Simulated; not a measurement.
# Sb: stress in a strained cell

Sb is deformed so: zz strain of +2 %. What stress and forces result, by LAPW, PAW and all-electron datasets made for the crystal?

Computed with an electronic-structure code (DFT PBEsol, scalar-relativistic, unless a step's input says otherwise).

## (1) The system as given

It takes space group Fm-3m (No. 225, cubic). Conventional cell: a = 4.610 Å, b = 4.610 Å, c = 4.610 Å, α = 90.00°, β = 90.00°, γ = 90.00°. Around Sb (site symmetry m-3m) lie 12 Sb at 3.26 Å.

Structure file:

```cif
data_structure
_symmetry_space_group_name_H-M 'Fm-3m'
_symmetry_Int_Tables_number 225
_cell_length_a 4.6100
_cell_length_b 4.6100
_cell_length_c 4.6100
_cell_angle_alpha 90.000
_cell_angle_beta 90.000
_cell_angle_gamma 90.000
_cell_volume 97.97
loop_
_atom_site_label
_atom_site_type_symbol
_atom_site_symmetry_multiplicity
_atom_site_Wyckoff_symbol
_atom_site_fract_x
_atom_site_fract_y
_atom_site_fract_z
_atom_site_occupancy
Sb1 Sb 4 a 0.00000 0.00000 0.00000 1
```

The file gives the conventional cell by its symmetry; the runs use the cell typed in the input.

## (2) After the deformation

Space group Fm-3m before, I4/mmm after.

## (3) LAPW, all electrons

input.yaml

```yaml
crystal:
  lattice:
    - [0.0, 2.305, 2.3511]
    - [2.305, 0.0, 2.3511]
    - [2.305, 2.305, 0.0]
  atoms:
    - { symbol: Sb, position: [0.0, 0.0, 0.0] }
kpoints:
  mp_grid: { grid: [14, 14, 14] }
  band_path:
    path:
      - [0.0, 0.0, 0.0]
      - [0.0, 0.5, 0.5]
      - [0.25, 0.75, 0.5]
      - [0.0, 0.5, 0.0]
      - [0.0, 0.0, 0.0]
      - [0.5, 0.5, 0.0]
      - [0.3701460977, 0.6298539023, 0.0]
      - [-0.3701460977, 0.3701460977, 0.0]
      - [0.0, 0.0, 0.0]
    npoints: 5
scf:
  occupations: { method: fermi_dirac, width: 0.03 }
hamiltonian:
  xc: pbesol
  pseudopotentials: { kind: all_electron, lapw: { basis_error: 0.00025 } }
output:
  forces: true
  stress: true
  eigenvalues: true
```

On the command line:

```console
$ dft run input.yaml --threads 1 --pin off --max-ram 3072MiB --backend cpu --events-out ev --progress --plain --runs-dir out
```

What it wrote, shortened:

```text
LAPW: plane waves up to 7.228 Å⁻¹, error target 2.5e-4 eV per atom; small_component_spin mean_spin; Sb in spheres of 1.630 Å, 23 of its electrons in bands, Dirac shells []
[...]
Pseudopotentials: kind: all_electron
Pseudopotential: Sb, LAPW, valence charge 23, Koelling and Harmon's equation, gaussian nucleus
Functional definition: PBEsol
[...]
Crystal: 1 atoms, lattice volume = 24.983 Å³
Basis set: ecut = 199.0721311385532 eV, 169 PW (Γ), exchange–correlation at level 2
Bands: 16, of which v1, the nominal top of the filled ones, is band 12 counted from 1 (11 counted from 0)
Symmetry: 16 space group operations
Space group: I4/mmm (ITA 139), of the structure as read, at distance tolerance 2.9e-5 Å
k-points: 244 of 2744
[...]
SCF iter   1: F=—  HF=-176291.539940 eV  |F-HF|=—  |Δ(HF+E_count)|=         —  Δρ=4.73e-3  dr2=3.35e-3  ethr=1.43e-5  ⟨swp⟩=3.9  Hψ=28730  notcnv=0
[...]
SCF iter   7: F=-176291.528921 eV  HF=-176291.528921 eV  |F-HF|=3.61e-9  |Δ(HF+E_count)|=   1.46e-8  Δρ=9.54e-6  dr2=3.39e-8  ethr=1.47e-9  ⟨swp⟩=2.0  Hψ=10919  notcnv=0
[...]
NSCF: frozen V_eff on 41 k-points
SCF converged after 7 iterations
Free energy (F): -176291.528921 eV
[...]
E sigma→0 (E₀):  -176291.527633 eV
Entropy (-TS):   -0.002577 eV (-2.577 meV/atom)
Fermi energy:    16.000126 eV
[...]
--- Forces (eV/Å), atoms counted from 1 ---
  atom   1  Sb    -0.00000000     0.00000000    -0.00000000
[...]
--- Stress (GPa, compression-positive) ---
        2.843988       0.000000       0.000000
        0.000000       2.843988       0.000000
        0.000000       0.000000       4.445087
  P = ⅓ Tr σ = 3.3777 GPa (33.777 kbar)
--- Band table (eV; the first three rows and the last of 244) ---
  k-point 0: bands = ["-128.3301", "-81.3567", "-81.3567", "-81.3562", "-13.3210", "-13.3104", "-13.3104", "-13.2667", "-13.2589", "2.4096", "21.8236", "21.8236", "21.8400", "26.1171", "26.7317", "26.8623"]
[...]
```

Run time: 19 s. Hardware: 1 thread of Arm Neoverse V2, shared host; peak memory 0.41 GiB.

In short: pressure 3.38 GPa; no gap.

## (4) Frozen-core PAW

input.yaml

```yaml
crystal:
  lattice:
    - [0.0, 2.305, 2.3511]
    - [2.305, 0.0, 2.3511]
    - [2.305, 2.305, 0.0]
  atoms:
    - { symbol: Sb, position: [0.0, 0.0, 0.0] }
kpoints:
  mp_grid: { grid: [14, 14, 14] }
scf:
  occupations: { method: fermi_dirac, width: 0.03 }
hamiltonian:
  xc: pbesol
  pseudopotentials: { kind: paw }
output:
  forces: true
  stress: true
  eigenvalues: true
  efg: { contact_densities: true }
```

On the command line:

```console
$ dft run input.yaml --threads 1 --pin off --max-ram 3072MiB --backend cpu --events-out ev --progress --plain --runs-dir out
```

What it wrote, shortened:

```text
Sb: output.efg is read without spin–orbit coupling, which moves field gradients at and beside such atoms by some per cent and up to a factor of two; PAW files take it under magnetization.noncollinear and magnetization.spin_orbit
[...]
Pseudopotentials: kind: paw
Pseudopotential: Sb, paw, valence charge 15, recommended cutoff 420 eV (normal)
[... 1 set-up line as earlier in the session ...]
[...]
Crystal: 1 atoms, lattice volume = 24.983 Å³
Basis set: ecut = 420 eV, 531 PW (Γ), exchange–correlation on 48×48×48 points (8 copies of the dense FFT grid, shifted against one another)
Bands: 12, of which v1, the nominal top of the filled ones, is band 8 counted from 1 (7 counted from 0)
[... 2 set-up lines as earlier in the session ...]
k-points: 244 of 2744
[...]
SCF converged after 6 iterations
Free energy (F): -6407.801449 eV
[...]
E sigma→0 (E₀):  -6407.800157 eV
Entropy (-TS):   -0.002584 eV (-2.584 meV/atom)
Fermi energy:    12.813801 eV
[...]
--- Forces (eV/Å), atoms counted from 1 ---
  atom   1  Sb    -0.00000000     0.00000000     0.00000000
[...]
--- Stress (GPa, compression-positive) ---
        2.832012       0.000000       0.000000
        0.000000       2.832012       0.000000
        0.000000       0.000000       4.429687
  P = ⅓ Tr σ = 3.3646 GPa (33.646 kbar)
--- PAW observables at the nuclei: V_zz in 10²¹ V/m², potentials from the cell's mean, atoms counted from 1 ---
  atom   1  Sb V_zz =    -0.480179   η = 0.0000   by run symmetry: allowed
            electrostatic potential = -8412.957078 V   contact ρ = 1348218.793294 e/Å³
--- Band table (eV; the first three rows and the last of 244) ---
  k-point 0: bands = ["-16.5062", "-16.4956", "-16.4956", "-16.4519", "-16.4441", "-0.7787", "18.6395", "18.6395", "18.6560", "22.9346", "23.5294", "23.6601"]
[...]
```

Run time: 4.2 s. Hardware: 1 thread of Arm Neoverse V2, shared host; peak memory 0.37 GiB.

Result: pressure 3.36 GPa; no gap; Vzz Sb -0.48 (η = 0.00) (10²¹ V/m²).

## (5) All-electron PAW on datasets made for the crystal

input.yaml: that of step 4 with these lines changed.

```diff
@@ -13,3 +13,3 @@
   xc: pbesol
-  pseudopotentials: { kind: paw }
+  pseudopotentials: { kind: all_electron, datasets: crystal }
 output:
```

On the command line:

```console
$ dft run input.yaml --threads 1 --pin off --max-ram 3072MiB --backend cpu --events-out ev --progress --plain --runs-dir out
```

What it wrote, shortened:

```text
[...]
Sb: output.efg is read without spin–orbit coupling, which moves field gradients at and beside such atoms by some per cent and up to a factor of two; PAW files take it under magnetization.noncollinear and magnetization.spin_orbit
[...]
[... 1 set-up line as earlier in the session ...]
Pseudopotential: Sb, paw, valence charge 15, recommended cutoff 180 eV (normal), Koelling and Harmon's equation, gaussian nucleus
[... 1 set-up line as earlier in the session ...]
[...]
Crystal: 1 atoms, lattice volume = 24.983 Å³
Basis set: ecut = 180 eV, 137 PW (Γ), exchange–correlation on 30×30×30 points (8 copies of the dense FFT grid, shifted against one another)
Bands: 7, of which v1, the nominal top of the filled ones, is band 3 counted from 1 (2 counted from 0)
[... 2 set-up lines as earlier in the session ...]
k-points: 244 of 2744
[...]
Fermi energy:    16.000080 eV
[...]
  The terms above E_closure are by the made datasets' own strengths, without shells solved beside the bands.
--- Forces (eV/Å), atoms counted from 1 ---
  atom   1  Sb    -0.00000000     0.00000000    -0.00000000
[...]
--- Stress (GPa, compression-positive) ---
        2.845051       0.000000       0.000000
        0.000000       2.845051       0.000000
        0.000000       0.000000       4.445633
  P = ⅓ Tr σ = 3.3786 GPa (33.786 kbar)
  It holds what live shells' own plane waves past their cutoff add
--- PAW observables at the nuclei: V_zz in 10²¹ V/m², potentials from the cell's mean, atoms counted from 1 ---
  atom   1  Sb V_zz =    -0.478174   η = 0.0000   by run symmetry: allowed
            electrostatic potential = -8410.988512 V   contact ρ = 1348090.636365 e/Å³
--- Band table (eV; the first three rows and the last of 244) ---
  k-point 0: bands = ["2.4095", "21.8236", "21.8236", "21.8400", "26.1170"]
[...]
```

Run time: 6.2 s. Hardware: 1 thread of Arm Neoverse V2, shared host; peak memory 0.38 GiB.

In short: pressure 3.38 GPa; no gap; Vzz Sb -0.48 (η = 0.00) (10²¹ V/m²).

## (6) Side by side

Stress (GPa, compression positive):

| method | xx | yy | zz | yz | xz | xy |
| --- | --- | --- | --- | --- | --- | --- |
| LAPW | 2.84 | 2.84 | 4.45 | 0.00 | 0.00 | 0.00 |
| PAW | 2.83 | 2.83 | 4.43 | 0.00 | 0.00 | 0.00 |
| crystal datasets | 2.85 | 2.85 | 4.45 | 0.00 | 0.00 | 0.00 |

```
          method  pressure (GPa)  Vzz Sb (10²¹ V/m²)  SCF cycles, all passes
            LAPW            3.38                   –                       7
             PAW            3.36               -0.48                       6
crystal datasets            3.38               -0.48                       7
```

## (7) What came out

| quantity | value |
| --- | --- |
| pressure | LAPW 3.38, PAW 3.36, crystal datasets 3.38 GPa |
| largest shear or deviatoric stress (LAPW) | 1.07 GPa |

The largest part of the stress beyond the pressure is 1.07 GPa in size, in the zz component. No run of the undeformed cell stands beside it, so the pressure holds what the given cell had before the change. PAW: stress within 0.02 GPa of LAPW. Crystal datasets: stress within 0.01 GPa of LAPW. Spin-orbit coupling is left out, though the cell holds Sb; in elements this heavy it can shift bands and gaps by tenths of an eV.
